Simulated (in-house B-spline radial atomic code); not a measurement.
# Pa¹²⁺: ionisation energy by several methods

Wanted: one ionisation energy, Pa¹²⁺ to configuration [Xe] 4f14 5d10, up the ladder of functionals.

Method: Dirac-Coulomb, several functionals; spherical all-electron atom at the radial basis limit. Code: in-house B-spline radial atomic code version 1.

## Step 1: Starting point

* element: protactinium (Z = 91)
* charge: +12
* electrons: 79
* configuration: [Xe] 4f14 5d10 6s1
* nucleus: Fermi, rms radius 5.700 fm

Outer shells as boxes (Hund's rule):

[Xe] 4f14 5d10 6s1
```
[Xe] core
4f [↑↓][↑↓][↑↓][↑↓][↑↓][↑↓][↑↓]
5d [↑↓][↑↓][↑↓][↑↓][↑↓]
6s [↑ ]
```

The boxes only draw the filling; these runs are spin-restricted and spherical.

## Step 2: LDA (PW92)

Settings, as recorded:

```ini
Z = 91
electrons = 79.0
configuration = [Xe] 4f14 5d10 6s1
hamiltonian = dirac
method = lda,pw
spin_polarised = False
nucleus = fermi
rms_radius = 5.699522479557397
mass_number = 231
atomic_mass = 231.0358825
speed_of_light = 137.035999084
```

From the run's result record (rounded, not every field):

```text
status: converged
scf [iteration, energy, orbital gradient]:
  - [1, -27216.072117, 1.76]
  - [2, -27231.4683165, 0.629]
  - [3, -27236.6903079, 0.156]
  - [4, -27236.9135536, 0.0501]
  - [5, -27236.9360268, 0.0169]
  - [6, -27236.9383847, 0.00317]
  - [7, -27236.9385299, 0.000282]
  - [8, -27236.9385305, 2.41e-06]
  - [9, -27236.9385305, 1.21e-07]
energy [hartree]: {"total": -27236.9385305, "kinetic": 33113.9778186, "nuclear": -69557.6486775, "coulomb": 9655.35982943, "xc": -448.627500994}
breit [hartree]: {"gaunt": 40.36576, "retardation": -4.262896, "frequency_dependence": -0.9387421}
qed [hartree]: {"self_energy": 32.30086, "uehling": -7.924341, "wichmann_kroll": 0.4164736}
recoil [hartree]: 0.03696252
total_with_corrections [hartree]: -27176.9444585
orbitals [hartree, bohr; first row names the columns]:
  - ["name", "occ", "eps", "<r>", "<r^2>", "<1/r>", "r_max", "density_at_nucleus", "small_component", "breit_shift", "self_energy", "hyperfine_A/g_I (MHz)"]
  - ["1s1/2", 2.0, -4142.7097, 0.013891, 0.0002706, 120.0, 0.0082974, 2020300.0, 0.12391, 18.052, 12.294, 418670000.0]
  - ["2s1/2", 2.0, -776.03352, 0.057536, 0.0039923, 30.279, 0.049416, 340650.0, 0.029151, 2.4871, 2.0289, 65326000.0]
  - ["2p1/2", 2.0, -749.22898, 0.046619, 0.002753, 30.269, 0.035328, 36562.0, 0.029336, 3.9412, 0.27986, 21819000.0]
  - ["2p3/2", 4.0, -616.14394, 0.056705, 0.003919, 22.497, 0.044136, "-", 0.024911, 2.4844, 0.26734, 1542400.0]
  - ["3s1/2", 2.0, -200.09395, 0.14974, 0.025818, 11.033, 0.13938, 80849.0, 0.0099894, 0.59448, 0.4826, 15317000.0]
  - ["3p1/2", 2.0, -187.71125, 0.14066, 0.023189, 10.953, 0.12901, 9780.8, 0.0099608, 0.88942, 0.084812, 5236300.0]
  - ["3p3/2", 4.0, -157.14157, 0.15884, 0.02933, 8.8992, 0.14655, "-", 0.0086581, 0.57128, 0.074697, 369240.0]
  - ["3d3/2", 4.0, -137.09148, 0.13702, 0.022034, 8.8052, 0.11273, "-", 0.008555, 0.50293, -0.00055983, 195390.0]
  - ["3d5/2", 6.0, -130.84589, 0.14241, 0.023671, 8.3856, 0.11741, "-", 0.0082267, 0.3941, 0.013439, 73312.0]
  - ["4s1/2", 2.0, -55.464161, 0.32588, 0.12004, 4.7322, 0.31034, 21979.0, 0.0036137, 0.16651, 0.13045, 4151500.0]
  - ["4p1/2", 2.0, -49.872517, 0.32417, 0.11975, 4.6274, 0.30616, 2652.2, 0.0035194, 0.23612, 0.022162, 1386300.0]
  - ["4p3/2", 4.0, -41.92789, 0.36053, 0.14766, 3.9169, 0.34044, "-", 0.0030127, 0.14644, 0.019196, 96169.0]
  - ["4d3/2", 4.0, -32.898372, 0.35763, 0.14743, 3.7385, 0.32828, "-", 0.0028081, 0.1167, 0.00023492, 46742.0]
  - ["4d5/2", 6.0, -31.43045, 0.36858, 0.15635, 3.5907, 0.3382, "-", 0.002685, 0.089909, 0.0034544, 17396.0]
  - ["5s1/2", 2.0, -17.211113, 0.67813, 0.51384, 2.1079, 0.64538, 5648.8, 0.0011671, 0.043938, 0.03348, 1066200.0]
  - ["5p1/2", 2.0, -15.033562, 0.70449, 0.55673, 2.0015, 0.66399, 644.68, 0.0010789, 0.057351, 0.0053401, 335010.0]
  - ["5p3/2", 4.0, -13.125415, 0.77927, 0.68016, 1.7451, 0.73468, "-", 0.0009143, 0.034852, 0.0045978, 23108.0]
  - ["4f5/2", 6.0, -19.565823, 0.35875, 0.15093, 3.3219, 0.28801, "-", 0.0023457, 0.05912, -0.00069677, 8607.6]
  - ["4f7/2", 8.0, -19.186408, 0.36416, 0.15537, 3.2666, 0.29236, "-", 0.0022958, 0.047016, 0.00056349, 4564.5]
  - ["5d3/2", 4.0, -9.872724, 0.86085, 0.83645, 1.5441, 0.79261, "-", 0.00074371, 0.022936, 6.2603e-05, 9499.7]
  - ["5d5/2", 6.0, -9.5764296, 0.88453, 0.88247, 1.4935, 0.81505, "-", 0.00071003, 0.017485, 0.00071234, 3533.1]
  - ["6s1/2", 1.0, -7.3483678, 1.3324, 1.9655, 1.0198, 1.2953, 1563.4, 0.00039014, 0.012197, 0.0092624, 295010.0]
sum_r [bohr^k]: {"-1": 764.5014, "1": 30.49698, "2": 20.68971}
density_at_nucleus [bohr^-3]: 5039734.0
radius_at_0.001 [bohr]: 2.336
radius_enclosing [bohr]: {"0.5": 0.2915, "0.9": 0.8659, "0.99": 1.44}
slater [hartree]:
  F0(5d3/2,5d3/2): 1.0426
  F2(5d3/2,5d3/2): 0.55516
  F0(5d3/2,5d5/2): 1.0282
  F2(5d3/2,5d5/2): 0.5474
  G2(5d3/2,5d5/2): 0.54585
  G4(5d3/2,5d5/2): 0.37355
  F0(5d3/2,6s1/2): 0.77817
  G2(5d3/2,6s1/2): 0.1344
  F0(5d5/2,5d5/2): 1.0147
  F2(5d5/2,5d5/2): 0.54109
  F4(5d5/2,5d5/2): 0.37025
  F0(5d5/2,6s1/2): 0.77333
  G2(5d5/2,6s1/2): 0.14677
  F0(6s1/2,6s1/2): 0.67275
ionisation_energy [hartree]: 7.6545248
ionisation_energy_with_corrections [hartree]: 7.6419769
```

Wall time 2.1 s (1 thread, shared host).

The run also solves the next ion with the same method; the record keeps the difference, ionisation_energy. radius_at_0.001 is where the density falls to 0.001 electrons per bohr³.

Radial density 4πr²n(r) and radial functions P(r) = rR(r):

```
r (bohr)      4πr²n    5d5/2    6s1/2
 0.00148      35.66   0.0000   0.0955
 0.00226      58.40   0.0001   0.1195
 0.00346      88.84   0.0005   0.1414
 0.00528      120.4   0.0016   0.1513
 0.00807      139.3   0.0051   0.1329
  0.0123      134.0   0.0155   0.0660
  0.0188      123.1   0.0442  -0.0581
  0.0288      148.3   0.1148  -0.1945
  0.0440      175.5   0.2534  -0.2061
  0.0672      145.4   0.4340   0.0324
   0.103      162.5   0.4614   0.3125
   0.157      139.7   0.0373   0.0731
   0.240      108.9  -0.6144  -0.4328
   0.366      102.4  -0.4454   0.0093
   0.560      41.66   0.7005   0.6433
   0.856      28.14   1.2404  -0.2758
    1.31      6.119   0.6411  -1.0848
    2.00     0.3316   0.1038  -0.4771
    3.05   0.001715   0.0033  -0.0402
    4.66  1.242e-07   0.0000  -0.0004
```

Clear maxima of the radial density (full grid of the record): 0.0100, 0.044, 0.13, 0.30 bohr.

X-ray form factor of the spherical density:

```
sinθ/λ (1/Å)  f (electrons)
           0         79.000
         0.1         77.509
         0.2         73.419
         0.3         67.670
         0.4         61.330
         0.6         49.772
         0.8         41.185
           1         34.902
         1.4         25.733
         1.8         19.521
         2.5         14.185
           4          8.630
           6          5.060
```

## Step 3: LDA (VWN5)

Changes to the settings of step 2:

```diff
@@ -4,3 +4,3 @@
 hamiltonian = dirac
-method = lda,pw
+method = lda,vwn
 spin_polarised = False
```

Results of the run:

```text
status: converged
iterations: 9
energy [hartree]: {"total": -27236.973195, "kinetic": 33113.974035, "nuclear": -69557.6483632, "coulomb": 9655.36336044, "xc": -448.662227253}
breit [hartree]: {"gaunt": 40.36575, "retardation": -4.262895, "frequency_dependence": -0.9387419}
qed [hartree]: {"self_energy": 32.30086, "uehling": -7.92434, "wichmann_kroll": 0.4164736}
recoil [hartree]: 0.03696261
total_with_corrections [hartree]: -27176.9791301
orbitals [hartree, bohr; first row names the columns]:
  - ["name", "occ", "eps", "<r>"]
  - ["1s1/2", 2.0, -4142.7098, 0.013891]
  - ["2s1/2", 2.0, -776.03376, 0.057536]
  - ["2p1/2", 2.0, -749.22921, 0.046619]
  - ["2p3/2", 4.0, -616.14419, 0.056705]
  - ["3s1/2", 2.0, -200.09429, 0.14974]
  - ["3p1/2", 2.0, -187.71158, 0.14066]
  - ["3p3/2", 4.0, -157.14192, 0.15884]
  - ["3d3/2", 4.0, -137.09182, 0.13702]
  - ["3d5/2", 6.0, -130.84623, 0.14241]
  - ["4s1/2", 2.0, -55.464571, 0.32588]
  - ["4p1/2", 2.0, -49.872927, 0.32417]
  - ["4p3/2", 4.0, -41.928309, 0.36053]
  - ["4d3/2", 4.0, -32.898791, 0.35763]
  - ["4d5/2", 6.0, -31.430871, 0.36858]
  - ["5s1/2", 2.0, -17.211575, 0.67813]
  - ["5p1/2", 2.0, -15.034022, 0.70449]
  - ["5p3/2", 4.0, -13.125871, 0.77927]
  - ["4f5/2", 6.0, -19.566245, 0.35875]
  - ["4f7/2", 8.0, -19.186831, 0.36416]
  - ["5d3/2", 4.0, -9.8731671, 0.86084]
  - ["5d5/2", 6.0, -9.5768686, 0.88452]
  - ["6s1/2", 1.0, -7.3486568, 1.3324]
sum_r [bohr^k]: {"-1": 764.5014, "1": 30.49689, "2": 20.68947}
ionisation_energy [hartree]: 7.65480477
ionisation_energy_with_corrections [hartree]: 7.64225614
```

Run time: 2.2 s. Hardware: 1 thread, shared host.

## Step 4: BP86, a GGA

Changes to the settings of step 3:

```diff
@@ -4,3 +4,3 @@
 hamiltonian = dirac
-method = lda,vwn
+method = b88,p86
 spin_polarised = False
```

Results of the run:

```text
status: converged
iterations: 9
energy [hartree]: {"total": -27253.543506, "kinetic": 33145.5233102, "nuclear": -69591.0580804, "coulomb": 9657.37675098, "xc": -465.385486754}
breit [hartree]: {"gaunt": 40.40513, "retardation": -4.265104, "frequency_dependence": -0.9401216}
qed [hartree]: {"self_energy": 32.36525, "uehling": -7.943472, "wichmann_kroll": 0.4172643}
recoil [hartree]: 0.03699379
total_with_corrections [hartree]: -27193.4675681
orbitals [hartree, bohr; first row names the columns]:
  - ["name", "occ", "eps", "<r>"]
  - ["1s1/2", 2.0, -4146.1847, 0.013881]
  - ["2s1/2", 2.0, -776.59445, 0.0575]
  - ["2p1/2", 2.0, -749.58122, 0.046599]
  - ["2p3/2", 4.0, -616.31482, 0.05669]
  - ["3s1/2", 2.0, -200.2443, 0.14963]
  - ["3p1/2", 2.0, -187.79345, 0.14059]
  - ["3p3/2", 4.0, -157.17855, 0.15876]
  - ["3d3/2", 4.0, -137.09324, 0.13699]
  - ["3d5/2", 6.0, -130.84447, 0.14238]
  - ["4s1/2", 2.0, -55.532265, 0.32565]
  - ["4p1/2", 2.0, -49.908271, 0.32404]
  - ["4p3/2", 4.0, -41.962614, 0.3602]
  - ["4d3/2", 4.0, -32.904442, 0.35746]
  - ["4d5/2", 6.0, -31.436913, 0.36836]
  - ["5s1/2", 2.0, -17.206514, 0.67859]
  - ["5p1/2", 2.0, -15.023308, 0.70514]
  - ["5p3/2", 4.0, -13.129065, 0.77923]
  - ["4f5/2", 6.0, -19.551247, 0.35871]
  - ["4f7/2", 8.0, -19.172019, 0.36412]
  - ["5d3/2", 4.0, -9.8691666, 0.8605]
  - ["5d5/2", 6.0, -9.5744879, 0.88382]
  - ["6s1/2", 1.0, -7.3222903, 1.331]
sum_r [bohr^k]: {"-1": 764.8692, "1": 30.48612, "2": 20.66688}
ionisation_energy [hartree]: 7.62485162
ionisation_energy_with_corrections [hartree]: 7.61225081
```

Wall time 2.5 s (1 thread, shared host).

## Step 5: Results

| method | rung | total energy (hartree) | ΔSCF (eV) | with Breit, QED, recoil (eV) | −ε highest (eV) | corrected ΔSCF less tabulated (eV) |
| --- | --- | --- | --- | --- | --- | --- |
| LDA (PW92) | LDA | -27236.9385 | 208.29 | 207.95 | 199.96 (6s1/2) | +4.95 |
| LDA (VWN5) | LDA | -27236.9732 | 208.30 | 207.96 | 199.97 (6s1/2) | +4.96 |
| BP86 | GGA | -27253.5435 | 207.48 | 207.14 | 199.25 (6s1/2) | +4.14 |

**Reading.** The tabulated ionisation energy is 203 ± 3 eV (tabulated theoretical; NIST Atomic Spectra Database). BP86 comes nearest (+4.14 eV) and LDA (VWN5) is farthest (+4.96 eV, 2.4 %). All methods miss on the same side by much the same amount, which points to something that they share. For the semilocal functionals minus the highest level recovers only 96 % of their own ΔSCF value, a mark of self-interaction.

Members of this set that are not shown: 1 used exact exchange with fractional occupations of an open shell, which is unsound here.

What each method cost (CPU seconds, one thread, shared host; runs marked * also made radial tables):

| method | CPU time | miss (eV) |
| --- | --- | --- |
| LDA (PW92)* | 2.1 s | +4.95 |
| LDA (VWN5) | 2.2 s | +4.96 |
| BP86 | 2.5 s | +4.14 |
